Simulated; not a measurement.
# MgO: properties of a relaxed candidate, part 3 of 3

Aim: for this structure of MgO, see whether it has a gap, which orbitals make up the states near it and how charge is shared, tighten the relaxation, test it by its phonons and get its elastic tensor.

DFT PBE, scalar-relativistic, plane waves, PAW.

## Step 5: Zone-centre modes

Contents of input.yaml:

```yaml
crystal:
  lattice:
    - [2.9820455638, 0.0, 0.0]
    - [-1.4910227819, 2.5825272135, 0.0]
    - [0.0, 0.0, 10.0787151866]
  atoms:
    - { symbol: Mg, position: [0.6666666667, 0.3333333333, 0.87805287] }
    - { symbol: Mg, position: [0.3333333333, 0.6666666667, 0.12194713] }
    - { symbol: Mg, position: [0.3333333333, 0.6666666667, 0.37805287] }
    - { symbol: Mg, position: [0.6666666667, 0.3333333333, 0.62194713] }
    - { symbol: O, position: [0.0, 0.0, 0.0] }
    - { symbol: O, position: [0.0, 0.0, 0.5] }
    - { symbol: O, position: [0.6666666667, 0.3333333333, 0.25] }
    - { symbol: O, position: [0.3333333333, 0.6666666667, 0.75] }
basis:
  ecutwfc: 420
kpoints:
  mp_grid: { grid: [12, 12, 4] }
hamiltonian:
  xc: pbe
scf:
  occupations: { method: fixed }
output:
  eigenvalues: true
phonons:
  method: dfpt
  dielectric: true
  rigid_motions: translations
  eigenvectors: true
```

Run with:

```sh
> dft run input.yaml --threads 1 --pin off --max-ram 2560MiB --backend cpu --events-out ev --progress --plain --runs-dir out
```

The program printed:

```text
Warning: RAYON_NUM_THREADS=1 ignored (pool sized by the plan → 1); use --threads N
Engine: dft, aarch64-unknown-linux-gnu
Pseudopotentials: kind: paw
Pseudopotential: Mg, paw, valence charge 10, recommended cutoff 420 eV (normal), Mg.paw
Pseudopotential: O, paw, valence charge 6, recommended cutoff 420 eV (normal), O.paw
Functional definition: PBE
  parameter kappa = 0.804
  parameter beta = 0.06672455060314922
  exchange = pbe_x(kappa = kappa, mu = beta*pi^2/3)
  correlation = pbe_c(beta = beta)
Crystal: 8 atoms, lattice volume = 77.618 Å³
Basis set: ecut = 420 eV, 1497 PW (Γ), exchange–correlation on 40×40×144 points (8 copies of the dense FFT grid, shifted against one another)
Bands: 40, of which v1, the nominal top of the filled ones, is band 32 counted from 1 (31 counted from 0)
Symmetry: 24 space group operations
k-points: 164 of 576 (irreducible under 2 space group operations, time reversal used)
Non-local potential: Mg, projectors of the file, l = 0: 3, l = 1: 2, l = 2: 1
Non-local potential: O, projectors of the file, l = 0: 2, l = 1: 2, l = 2: 1
PAW form: soft (Blöchl's): semilocal exchange-correlation on the pseudo side does not see the compensation charge
PAW one-centre angular grid: Mg, 110 points (default); XC on 64 Gauss nodes
PAW one-centre angular grid: O, 110 points (default); XC on 64 Gauss nodes
Initial density: superposition of atomic densities (neutral atoms: chi_scale 0, normalization atom), corrected by the library's trained network
Initial wavefunctions: pseudopotential atomic-orbital guess
Functional: x = pbe(κ = 0.804, μ = 0.2195149727645171), c = pbe(β = 0.06672455060314922)
SCF iter   1: F=—  HF=-9975.949960 eV  |F-HF|=—  |Δ(HF+E_count)|=         —  Δρ=1.11e-3  dr2=5.40e-4  ethr=1.77e-3  ⟨swp⟩=4.8  Hψ=23878  notcnv=0  defer=940
preconditioner: auto → Resta (q_TF=auto, 2.642 Å⁻¹)  ε∞=3.3  [insulator: Δε(μ)=4.156 eV  Ē_g=15.572 eV  n_scr=26 (ndim 8)  ℏωp=23.8 eV  f_vac=0.000  ε∞_Penn≈3.3]
SCF iter   2: F=—  HF=-9975.949778 eV  |F-HF|=—  |Δ(HF+E_count)|=   1.82e-4  Δρ=4.84e-4  dr2=6.98e-5  ethr=8.44e-7  ⟨swp⟩=2.1  Hψ=13364  notcnv=0  defer=984
SCF iter   3: F=—  HF=-9975.949918 eV  |F-HF|=—  |Δ(HF+E_count)|=   1.40e-4  Δρ=2.39e-4  dr2=2.03e-5  ethr=1.09e-7  ⟨swp⟩=2.0  Hψ=7690  notcnv=0  defer=921
SCF iter   4: F=—  HF=-9975.949967 eV  |F-HF|=—  |Δ(HF+E_count)|=   4.91e-5  Δρ=5.20e-5  dr2=2.13e-6  ethr=3.17e-8  ⟨swp⟩=2.0  Hψ=8750  notcnv=0  defer=732
SCF iter   5: F=—  HF=-9975.949966 eV  |F-HF|=—  |Δ(HF+E_count)|=   1.46e-6  Δρ=1.96e-5  dr2=1.78e-7  ethr=3.32e-9  ⟨swp⟩=2.0  Hψ=8507  notcnv=0  defer=499
SCF iter   6: F=—  HF=-9975.949966 eV  |F-HF|=—  |Δ(HF+E_count)|=   2.42e-7  Δρ=4.92e-6  dr2=1.40e-8  ethr=2.79e-10  ⟨swp⟩=2.0  Hψ=10162  notcnv=0  defer=499
SCF iter   7: F=—  HF=-9975.949966 eV  |F-HF|=—  |Δ(HF+E_count)|=   3.51e-9  Δρ=8.39e-7  dr2=5.99e-10  ethr=2.19e-11  ⟨swp⟩=3.0  Hψ=11311  notcnv=0  defer=499
SCF iter   8: F=—  HF=-9975.949966 eV  |F-HF|=—  |Δ(HF+E_count)|=  4.18e-11  Δρ=4.33e-7  dr2=1.23e-10  ethr=1.00e-12  ⟨swp⟩=11.7  Hψ=41283  notcnv=0
SCF iter   9: F=-9975.949966 eV  HF=-9975.949966 eV  |F-HF|=3.64e-12  |Δ(HF+E_count)|=  1.64e-11  Δρ=4.89e-8  dr2=1.81e-12  ethr=1.00e-12  ⟨swp⟩=5.3  Hψ=25745  notcnv=0
SCF 1 converged in 9 iterations: F = -9975.949966 eV  dr2 = 1.81e-12
DFPT response loops at Γ: preconditioner auto → Resta (q_TF=auto, 2.642 Å⁻¹)  ε∞=3.8 (no band partly filled); β = 1.00, the filter's whole step (`scf.mixing.beta` (0.50) is not read by the response loops at its default; to damp them type it under 1.00, their step now; it binds the ground state too); Broyden in place of MSR1
```

Wall time 9 min (1 thread of Arm Neoverse N1, shared host).

It was stopped at the time limit.

## Step 6: Strained cells: the elastic tensor

Changes to input.yaml since step 5:

```diff
@@ -23,7 +23,7 @@
 output:
+  forces: true
+  stress: true
   eigenvalues: true
-phonons:
-  method: dfpt
-  dielectric: true
-  rigid_motions: translations
-  eigenvectors: true
+elastic:
+  mode: relaxed_ion
+  stencil: two_point
```

Run with:

```sh
> dft run input.yaml --threads 1 --pin off --max-ram 2560MiB --backend cpu --events-out ev --progress --plain --runs-dir out
```

The program printed:

```text
Warning: RAYON_NUM_THREADS=1 ignored (pool sized by the plan → 1); use --threads N
Engine: dft, aarch64-unknown-linux-gnu
Pseudopotentials: kind: paw
Pseudopotential: Mg, paw, valence charge 10, recommended cutoff 420 eV (normal), Mg.paw
Pseudopotential: O, paw, valence charge 6, recommended cutoff 420 eV (normal), O.paw
Functional definition: PBE
  parameter kappa = 0.804
  parameter beta = 0.06672455060314922
  exchange = pbe_x(kappa = kappa, mu = beta*pi^2/3)
  correlation = pbe_c(beta = beta)
Crystal: 8 atoms, lattice volume = 77.618 Å³
Basis set: ecut = 420 eV, 1497 PW (Γ), exchange–correlation on 40×40×144 points (8 copies of the dense FFT grid, shifted against one another)
Bands: 40, of which v1, the nominal top of the filled ones, is band 32 counted from 1 (31 counted from 0)
Symmetry: 24 space group operations
Space group: P63/mmc (ITA 194), of the structure as read, at distance tolerance 4.3e-5 Å
k-points: 57 of 576
Non-local potential: Mg, projectors of the file, l = 0: 3, l = 1: 2, l = 2: 1
Non-local potential: O, projectors of the file, l = 0: 2, l = 1: 2, l = 2: 1
PAW form: soft (Blöchl's): semilocal exchange-correlation on the pseudo side does not see the compensation charge
PAW one-centre angular grid: Mg, 110 points (default); XC on 64 Gauss nodes
PAW one-centre angular grid: O, 110 points (default); XC on 64 Gauss nodes
Initial density: superposition of atomic densities (neutral atoms: chi_scale 0, normalization atom), corrected by the library's trained network
Initial wavefunctions: pseudopotential atomic-orbital guess
Functional: x = pbe(κ = 0.804, μ = 0.2195149727645171), c = pbe(β = 0.06672455060314922)
SCF iter   1: F=—  HF=-9975.949997 eV  |F-HF|=—  |Δ(HF+E_count)|=         —  Δρ=1.12e-3  dr2=5.44e-4  ethr=1.77e-3  ⟨swp⟩=4.8  Hψ=8338  notcnv=0  defer=327
preconditioner: auto → Resta (q_TF=auto, 2.642 Å⁻¹)  ε∞=3.3  [insulator: Δε(μ)=4.156 eV  Ē_g=15.572 eV  n_scr=26 (ndim 8)  ℏωp=23.8 eV  f_vac=0.000  ε∞_Penn≈3.3]
SCF iter   2: F=—  HF=-9975.949842 eV  |F-HF|=—  |Δ(HF+E_count)|=   1.55e-4  Δρ=4.86e-4  dr2=7.06e-5  ethr=8.50e-7  ⟨swp⟩=2.1  Hψ=4662  notcnv=0  defer=342
SCF iter   3: F=—  HF=-9975.949921 eV  |F-HF|=—  |Δ(HF+E_count)|=   7.87e-5  Δρ=2.38e-4  dr2=2.02e-5  ethr=1.10e-7  ⟨swp⟩=2.0  Hψ=2674  notcnv=0  defer=321
SCF iter   4: F=—  HF=-9975.949966 eV  |F-HF|=—  |Δ(HF+E_count)|=   4.55e-5  Δρ=5.03e-5  dr2=2.04e-6  ethr=3.16e-8  ⟨swp⟩=2.1  Hψ=3091  notcnv=0  defer=252
SCF iter   5: F=—  HF=-9975.949966 eV  |F-HF|=—  |Δ(HF+E_count)|=   4.14e-7  Δρ=1.98e-5  dr2=1.81e-7  ethr=3.19e-9  ⟨swp⟩=2.0  Hψ=2930  notcnv=0  defer=180
SCF iter   6: F=—  HF=-9975.949966 eV  |F-HF|=—  |Δ(HF+E_count)|=   2.51e-7  Δρ=4.88e-6  dr2=1.34e-8  ethr=2.82e-10  ⟨swp⟩=2.0  Hψ=3639  notcnv=0  defer=180
SCF iter   7: F=—  HF=-9975.949966 eV  |F-HF|=—  |Δ(HF+E_count)|=   3.67e-9  Δρ=8.85e-7  dr2=6.82e-10  ethr=2.09e-11  ⟨swp⟩=3.0  Hψ=3905  notcnv=0  defer=181
SCF iter   8: F=—  HF=-9975.949966 eV  |F-HF|=—  |Δ(HF+E_count)|=  8.37e-11  Δρ=4.29e-7  dr2=1.21e-10  ethr=1.07e-12  ⟨swp⟩=2.0  Hψ=2897  notcnv=0  defer=181
SCF iter   9: F=—  HF=-9975.949966 eV  |F-HF|=—  |Δ(HF+E_count)|=  1.82e-11  Δρ=4.72e-8  dr2=1.61e-12  ethr=1.88e-13 (applied; sched 1.00e-12)  ⟨swp⟩=2.0  Hψ=2934  notcnv=0  defer=181
SCF iter  10: F=-9975.949966 eV  HF=-9975.949966 eV  |F-HF|=3.64e-12  |Δ(HF+E_count)|=    0.00e0  Δρ=6.27e-9  dr2=2.72e-14  ethr=1.00e-12  ⟨swp⟩=8.8  Hψ=12746  notcnv=0
SCF 1 converged in 10 iterations: F = -9975.949966 eV  dr2 = 2.72e-14
relax step   1: F+E_penalty+E_count = -9975.94996622 eV  Δ(F+E_penalty+E_count) = +0.000e0 eV  max|allowed force component| = 1.557e-4 eV/Å  Δτ_max = 0.0000 Å  (10 SCF iters, accepted)
Initial density: handed on by an earlier stage of this run
Initial wavefunctions: pseudopotential atomic-orbital guess (no wavefunctions were taken with the density)
iter 1 solved again at ethr=1.15e-8 eV; its pass at ethr=3.10e-3 eV (dr2=7.38e-6 eV) is discarded
SCF iter   1: F=—  HF=-9975.950028 eV  |F-HF|=—  |Δ(HF+E_count)|=         —  Δρ=2.91e-5  dr2=3.25e-7  ethr=1.15e-8  ⟨swp⟩=3.1  Hψ=14676  notcnv=0  defer=340
preconditioner: auto → Resta (q_TF=auto, 2.642 Å⁻¹)  ε∞=3.3  [insulator: Δε(μ)=4.165 eV  Ē_g=15.575 eV  n_scr=26 (ndim 8)  ℏωp=23.8 eV  f_vac=0.000  ε∞_Penn≈3.3]
SCF iter   2: F=—  HF=-9975.949966 eV  |F-HF|=—  |Δ(HF+E_count)|=   6.14e-5  Δρ=1.48e-5  dr2=9.99e-8  ethr=5.07e-10  ⟨swp⟩=2.0  Hψ=3730  notcnv=0  defer=313
SCF iter   3: F=—  HF=-9975.949966 eV  |F-HF|=—  |Δ(HF+E_count)|=   2.94e-8  Δρ=4.82e-6  dr2=1.71e-8  ethr=1.56e-10  ⟨swp⟩=2.0  Hψ=3652  notcnv=0  defer=313
SCF iter   4: F=—  HF=-9975.949966 eV  |F-HF|=—  |Δ(HF+E_count)|=   4.23e-9  Δρ=1.35e-6  dr2=9.46e-10  ethr=2.67e-11  ⟨swp⟩=2.0  Hψ=2825  notcnv=0  defer=313
SCF iter   5: F=—  HF=-9975.949966 eV  |F-HF|=—  |Δ(HF+E_count)|=  1.38e-10  Δρ=4.08e-7  dr2=9.48e-11  ethr=1.48e-12  ⟨swp⟩=2.0  Hψ=3681  notcnv=0  defer=313
SCF iter   6: F=—  HF=-9975.949966 eV  |F-HF|=—  |Δ(HF+E_count)|=  3.09e-11  Δρ=1.76e-7  dr2=1.36e-11  ethr=1.48e-13 (applied; sched 1.00e-12)  ⟨swp⟩=2.0  Hψ=3869  notcnv=0  defer=313
SCF iter   7: F=—  HF=-9975.949966 eV  |F-HF|=—  |Δ(HF+E_count)|=  7.28e-12  Δρ=7.50e-8  dr2=2.77e-12  ethr=2.12e-14 (applied; sched 1.00e-12)  ⟨swp⟩=2.0  Hψ=3057  notcnv=0  defer=313
SCF iter   8: F=—  HF=-9975.949966 eV  |F-HF|=—  |Δ(HF+E_count)|=  1.82e-12  Δρ=2.16e-8  dr2=2.45e-13  ethr=4.32e-15 (applied; sched 1.00e-12)  ⟨swp⟩=2.0  Hψ=2993  notcnv=0  defer=313
SCF iter   9: F=-9975.949966 eV  HF=-9975.949966 eV  |F-HF|=1.82e-12  |Δ(HF+E_count)|=    0.00e0  Δρ=4.36e-9  dr2=1.05e-14  ethr=1.00e-12  ⟨swp⟩=4.0  Hψ=6978  notcnv=0
SCF 2 converged in 9 iterations: F = -9975.949966 eV  dr2 = 1.05e-14
relax step   2: F+E_penalty+E_count = -9975.94996622 eV  Δ(F+E_penalty+E_count) = -1.563e-9 eV  max|allowed force component| = 4.390e-5 eV/Å  Δτ_max = 0.0000 Å  (9 SCF iters, accepted)
iter 1 solved again at ethr=1.06e-8 eV; its pass at ethr=3.10e-3 eV (dr2=6.81e-6 eV) is discarded
SCF iter   1: F=—  HF=-9975.950027 eV  |F-HF|=—  |Δ(HF+E_count)|=         —  Δρ=1.74e-6  dr2=6.36e-10  ethr=1.06e-8  ⟨swp⟩=3.1  Hψ=14751  notcnv=0  defer=340
SCF iter   2: F=—  HF=-9975.949966 eV  |F-HF|=—  |Δ(HF+E_count)|=   6.03e-5  Δρ=1.02e-6  dr2=3.59e-10  ethr=9.94e-13 (applied; sched 1.00e-12)  ⟨swp⟩=3.0  Hψ=5552  notcnv=0  defer=313
SCF iter   3: F=—  HF=-9975.949966 eV  |F-HF|=—  |Δ(HF+E_count)|=  6.91e-11  Δρ=5.88e-7  dr2=8.33e-11  ethr=5.61e-13 (applied; sched 1.00e-12)  ⟨swp⟩=2.0  Hψ=2604  notcnv=0  defer=313
SCF iter   4: F=—  HF=-9975.949966 eV  |F-HF|=—  |Δ(HF+E_count)|=  6.73e-11  Δρ=3.85e-7  dr2=3.04e-11  ethr=1.30e-13 (applied; sched 1.00e-12)  ⟨swp⟩=2.4  Hψ=3791  notcnv=0  defer=313
SCF iter   5: F=—  HF=-9975.949966 eV  |F-HF|=—  |Δ(HF+E_count)|=  3.64e-11  Δρ=2.75e-7  dr2=1.60e-11  ethr=4.75e-14 (applied; sched 1.00e-12)  ⟨swp⟩=1.0  Hψ=2101  notcnv=0  defer=313
SCF iter   6: F=—  HF=-9975.949966 eV  |F-HF|=—  |Δ(HF+E_count)|=  1.27e-11  Δρ=2.30e-7  dr2=1.11e-11  ethr=2.49e-14 (applied; sched 1.00e-12)  ⟨swp⟩=1.0  Hψ=2101  notcnv=0  defer=313
SCF iter   7: F=—  HF=-9975.949966 eV  |F-HF|=—  |Δ(HF+E_count)|=  5.46e-12  Δρ=1.97e-7  dr2=8.18e-12  ethr=1.74e-14 (applied; sched 1.00e-12)  ⟨swp⟩=1.0  Hψ=2101  notcnv=0  defer=313
SCF iter   8: F=—  HF=-9975.949966 eV  |F-HF|=—  |Δ(HF+E_count)|=  1.46e-11  Δρ=9.73e-8  dr2=2.02e-12  ethr=1.28e-14 (applied; sched 1.00e-12)  ⟨swp⟩=3.0  Hψ=4275  notcnv=0  defer=313
SCF iter   9: F=—  HF=-9975.949966 eV  |F-HF|=—  |Δ(HF+E_count)|=  7.28e-12  Δρ=4.86e-8  dr2=5.02e-13  ethr=3.15e-15 (applied; sched 1.00e-12)  ⟨swp⟩=3.0  Hψ=4263  notcnv=0  defer=313
SCF iter  10: F=-9975.949966 eV  HF=-9975.949966 eV  |F-HF|=1.82e-12  |Δ(HF+E_count)|=  1.82e-12  Δρ=8.98e-10  dr2=4.47e-16  ethr=1.00e-12  ⟨swp⟩=7.8  Hψ=11855  notcnv=0
SCF 3 converged in 10 iterations: F = -9975.949966 eV  dr2 = 4.47e-16
Crystal: 8 atoms, lattice volume = 77.463 Å³
Symmetry: 8 space group operations
k-points: 129 of 576
iter 1 solved again at ethr=9.81e-6 eV; its pass at ethr=3.10e-3 eV (dr2=6.28e-3 eV) is discarded
SCF iter   1: F=—  HF=-9975.950097 eV  |F-HF|=—  |Δ(HF+E_count)|=         —  Δρ=5.01e-3  dr2=6.57e-3  ethr=9.81e-6  ⟨swp⟩=2.0  Hψ=25238  notcnv=0  defer=772
preconditioner: auto → Resta (q_TF=auto, 2.643 Å⁻¹)  ε∞=3.3  [insulator: Δε(μ)=4.159 eV  Ē_g=15.581 eV  n_scr=26 (ndim 8)  ℏωp=23.9 eV  f_vac=0.000  ε∞_Penn≈3.3]
SCF iter   2: F=—  HF=-9975.949504 eV  |F-HF|=—  |Δ(HF+E_count)|=   5.93e-4  Δρ=2.22e-3  dr2=1.02e-3  ethr=9.81e-6  ⟨swp⟩=2.0  Hψ=6565  notcnv=0  defer=774
SCF iter   3: F=—  HF=-9975.949705 eV  |F-HF|=—  |Δ(HF+E_count)|=   2.01e-4  Δρ=7.98e-4  dr2=1.57e-4  ethr=1.59e-6  ⟨swp⟩=3.0  Hψ=8746  notcnv=0  defer=765
SCF iter   4: F=—  HF=-9975.949736 eV  |F-HF|=—  |Δ(HF+E_count)|=   3.08e-5  Δρ=7.35e-5  dr2=2.59e-6  ethr=2.46e-7  ⟨swp⟩=2.7  Hψ=8334  notcnv=0  defer=462
SCF iter   5: F=—  HF=-9975.949677 eV  |F-HF|=—  |Δ(HF+E_count)|=   5.92e-5  Δρ=2.95e-5  dr2=3.54e-7  ethr=4.04e-9  ⟨swp⟩=2.3  Hψ=6974  notcnv=0  defer=400
SCF iter   6: F=—  HF=-9975.949677 eV  |F-HF|=—  |Δ(HF+E_count)|=   1.55e-7  Δρ=1.71e-5  dr2=1.60e-7  ethr=5.53e-10  ⟨swp⟩=2.0  Hψ=6823  notcnv=0  defer=400
SCF iter   7: F=—  HF=-9975.949677 eV  |F-HF|=—  |Δ(HF+E_count)|=   2.89e-8  Δρ=2.02e-6  dr2=1.62e-9  ethr=2.50e-10  ⟨swp⟩=2.0  Hψ=6697  notcnv=0  defer=400
SCF iter   8: F=—  HF=-9975.949677 eV  |F-HF|=—  |Δ(HF+E_count)|=   2.34e-9  Δρ=2.87e-7  dr2=3.74e-11  ethr=2.53e-12  ⟨swp⟩=2.0  Hψ=6825  notcnv=0  defer=400
SCF iter   9: F=—  HF=-9975.949677 eV  |F-HF|=—  |Δ(HF+E_count)|=  4.18e-11  Δρ=4.90e-8  dr2=1.44e-12  ethr=5.84e-14 (applied; sched 1.00e-12)  ⟨swp⟩=2.7  Hψ=8333  notcnv=0  defer=400
SCF iter  10: F=-9975.949677 eV  HF=-9975.949677 eV  |F-HF|=1.82e-12  |Δ(HF+E_count)|=  1.82e-12  Δρ=7.60e-9  dr2=3.93e-14  ethr=1.00e-12  ⟨swp⟩=4.1  Hψ=18067  notcnv=0
SCF 4 converged in 10 iterations: F = -9975.949677 eV  dr2 = 3.93e-14
relax step   1: F+E_penalty+E_count = -9975.94967701 eV  Δ(F+E_penalty+E_count) = +0.000e0 eV  max|allowed force component| = 5.422e-3 eV/Å  Δτ_max = 0.0000 Å  (10 SCF iters, accepted)
[... 13 lines left out ...]
relax step   2: F+E_penalty+E_count = -9975.94968030 eV  Δ(F+E_penalty+E_count) = -3.294e-6 eV  max|allowed force component| = 1.542e-3 eV/Å  Δτ_max = 0.0003 Å  (9 SCF iters, accepted)
[... 9 lines left out ...]
relax step   3: F+E_penalty+E_count = -9975.94968096 eV  Δ(F+E_penalty+E_count) = -6.622e-7 eV  max|allowed force component| = 6.988e-4 eV/Å  Δτ_max = 0.0003 Å  (8 SCF iters, accepted)
[... 9 lines left out ...]
relax step   4: F+E_penalty+E_count = -9975.94968112 eV  Δ(F+E_penalty+E_count) = -1.547e-7 eV  max|allowed force component| = 8.781e-5 eV/Å  Δτ_max = 0.0002 Å  (8 SCF iters, accepted)
[... 9 lines left out ...]
relax step   5: F+E_penalty+E_count = -9975.94968112 eV  Δ(F+E_penalty+E_count) = -2.043e-9 eV  max|allowed force component| = 1.544e-6 eV/Å  Δτ_max = 0.0000 Å  (8 SCF iters, accepted)
[... 26 lines left out ...]
relax step   1: F+E_penalty+E_count = -9975.94967021 eV  Δ(F+E_penalty+E_count) = +0.000e0 eV  max|allowed force component| = 5.496e-3 eV/Å  Δτ_max = 0.0000 Å  (10 SCF iters, accepted)
iter 1 solved again at ethr=3.77e-9 eV; its pass at ethr=3.10e-3 eV (dr2=2.42e-6 eV) is discarded
SCF iter   1: F=—  HF=-9975.949735 eV  |F-HF|=—  |Δ(HF+E_count)|=         —  Δρ=8.56e-5  dr2=2.45e-6  ethr=3.77e-9  ⟨swp⟩=2.0  Hψ=16545  notcnv=0  defer=396
preconditioner: auto → Resta (q_TF=auto, 2.641 Å⁻¹)  ε∞=3.3  [insulator: Δε(μ)=4.146 eV  Ē_g=15.555 eV  n_scr=26 (ndim 8)  ℏωp=23.8 eV  f_vac=0.000  ε∞_Penn≈3.3]
SCF iter   2: F=—  HF=-9975.949675 eV  |F-HF|=—  |Δ(HF+E_count)|=   6.02e-5  Δρ=4.70e-5  dr2=8.13e-7  ethr=3.77e-9  ⟨swp⟩=2.0  Hψ=8330  notcnv=0  defer=396
SCF iter   3: F=—  HF=-9975.949675 eV  |F-HF|=—  |Δ(HF+E_count)|=   7.54e-8  Δρ=1.20e-5  dr2=8.35e-8  ethr=1.27e-9  ⟨swp⟩=2.6  Hψ=8580  notcnv=0  defer=396
SCF iter   4: F=—  HF=-9975.949675 eV  |F-HF|=—  |Δ(HF+E_count)|=   1.63e-8  Δρ=2.91e-6  dr2=4.03e-9  ethr=1.30e-10  ⟨swp⟩=2.0  Hψ=6482  notcnv=0  defer=396
SCF iter   5: F=—  HF=-9975.949675 eV  |F-HF|=—  |Δ(HF+E_count)|=   1.44e-9  Δρ=5.62e-7  dr2=1.68e-10  ethr=6.30e-12  ⟨swp⟩=2.2  Hψ=6849  notcnv=0  defer=396
SCF iter   6: F=—  HF=-9975.949675 eV  |F-HF|=—  |Δ(HF+E_count)|=  5.64e-11  Δρ=1.97e-7  dr2=2.08e-11  ethr=2.63e-13 (applied; sched 1.00e-12)  ⟨swp⟩=2.0  Hψ=8892  notcnv=0  defer=396
SCF iter   7: F=—  HF=-9975.949675 eV  |F-HF|=—  |Δ(HF+E_count)|=  1.09e-11  Δρ=1.05e-7  dr2=5.99e-12  ethr=3.25e-14 (applied; sched 1.00e-12)  ⟨swp⟩=2.0  Hψ=6828  notcnv=0  defer=396
SCF iter   8: F=—  HF=-9975.949675 eV  |F-HF|=—  |Δ(HF+E_count)|=    0.00e0  Δρ=2.43e-8  dr2=4.07e-13  ethr=9.37e-15 (applied; sched 1.00e-12)  ⟨swp⟩=2.0  Hψ=6802  notcnv=0  defer=396
SCF iter   9: F=-9975.949675 eV  HF=-9975.949675 eV  |F-HF|=0.00e0  |Δ(HF+E_count)|=  1.82e-12  Δρ=5.39e-9  dr2=3.12e-14  ethr=1.00e-12  ⟨swp⟩=4.0  Hψ=15692  notcnv=0
SCF 11 converged in 9 iterations: F = -9975.949675 eV  dr2 = 3.12e-14
relax step   2: F+E_penalty+E_count = -9975.94967461 eV  Δ(F+E_penalty+E_count) = -4.400e-6 eV  max|allowed force component| = 1.135e-4 eV/Å  Δτ_max = 0.0008 Å  (9 SCF iters, accepted)
SCF iter   1: F=—  HF=-9975.949735 eV  |F-HF|=—  |Δ(HF+E_count)|=         —  Δρ=5.50e-6  dr2=9.88e-9  ethr=1.37e-10  ⟨swp⟩=5.0  Hψ=16951  notcnv=0  defer=396
SCF iter   2: F=—  HF=-9975.949675 eV  |F-HF|=—  |Δ(HF+E_count)|=   6.02e-5  Δρ=3.08e-6  dr2=3.53e-9  ethr=1.54e-11  ⟨swp⟩=2.0  Hψ=10320  notcnv=0  defer=396
Step cancelled. What follows is not a result of the run: it is the report of the last solve that finished, which converged after 9 SCF iterations.
Free energy (F): -9975.949675 eV
Harris-Foulkes:  -9975.949675 eV  (|F-HF|=0.00e0)
Internal energy: -9975.949675 eV  (E = F + TS)
E sigma→0 (E₀):  -9975.949675 eV
Fermi energy:    7.852019 eV
--- Per-component energies (eV) ---
  E_band       = -1206.037458
  E_kinetic    = 1018.990224
  E_local      = -6540.148568  (includes V_loc(G=0)·N_el)
  E_nonlocal   = 571.063267
  E_hartree    = 2266.448395
  E_xc         = -419.805178
  E_vxc        = -537.874740  (∫ρ·V_xc dr)
  E_paw        = -1800.375355  (= ΣΔE_a)
  E_vpaw       = -250.974286  (= ΣTr[D̂ρ^β])
  E_aug_tail   = 0.009853  (compensation charges beyond the density's cutoff)
  E_ewald      = -5072.132313
  E_smearing   = -0.000000  (= −TS)
  E_closure    = -0.000000  (closes the sum)
  Σ components = -9975.949675   (vs F -9975.949675, Δ=0.00e0)
--- Forces (eV/Å), atoms counted from 1 ---
  atom   1  Mg     0.00000000     0.00004933     0.00003549
  atom   2  Mg     0.00000000    -0.00004933    -0.00003549
  atom   3  Mg     0.00000000    -0.00004933     0.00003549
  atom   4  Mg     0.00000000     0.00004933    -0.00003549
  atom   5  O      0.00000000     0.00000000    -0.00000000
  atom   6  O      0.00000000     0.00000000     0.00000000
  atom   7  O      0.00000000    -0.00011347     0.00000000
  atom   8  O      0.00000000     0.00011347     0.00000000
  max |Σ_I F_I| component: 1.36e-20 eV/Å
End of that report.
Error: SIGTERM received: cancelled by the caller after 2 completed SCF iterations
```

Run time: 5.3 min. Hardware: 1 thread of Arm Neoverse N1, shared host.

The run hit its time limit, so its numbers aren't used.

## Step 7: Outcome

The summary covers parts 1 to 3.

| quantity | value |
| --- | --- |
| gap | 4.17 eV, direct on the path |
| Bader charges | Mg +1.71, O -1.72 to -1.70 e |

What this shows: The gap is 4.17 eV, with the valence top at Γ and the conduction bottom at Γ on the path. Of the projected weight, the top eV of the valence band is O 2p (100 %), and the lowest eV of the conduction band Mg 3s (56 %) and O 2s (35 %). By Bader's charges (1.7 e at most) the bonding is largely ionic. ELF agrees: its highest values form a closed shell around O.
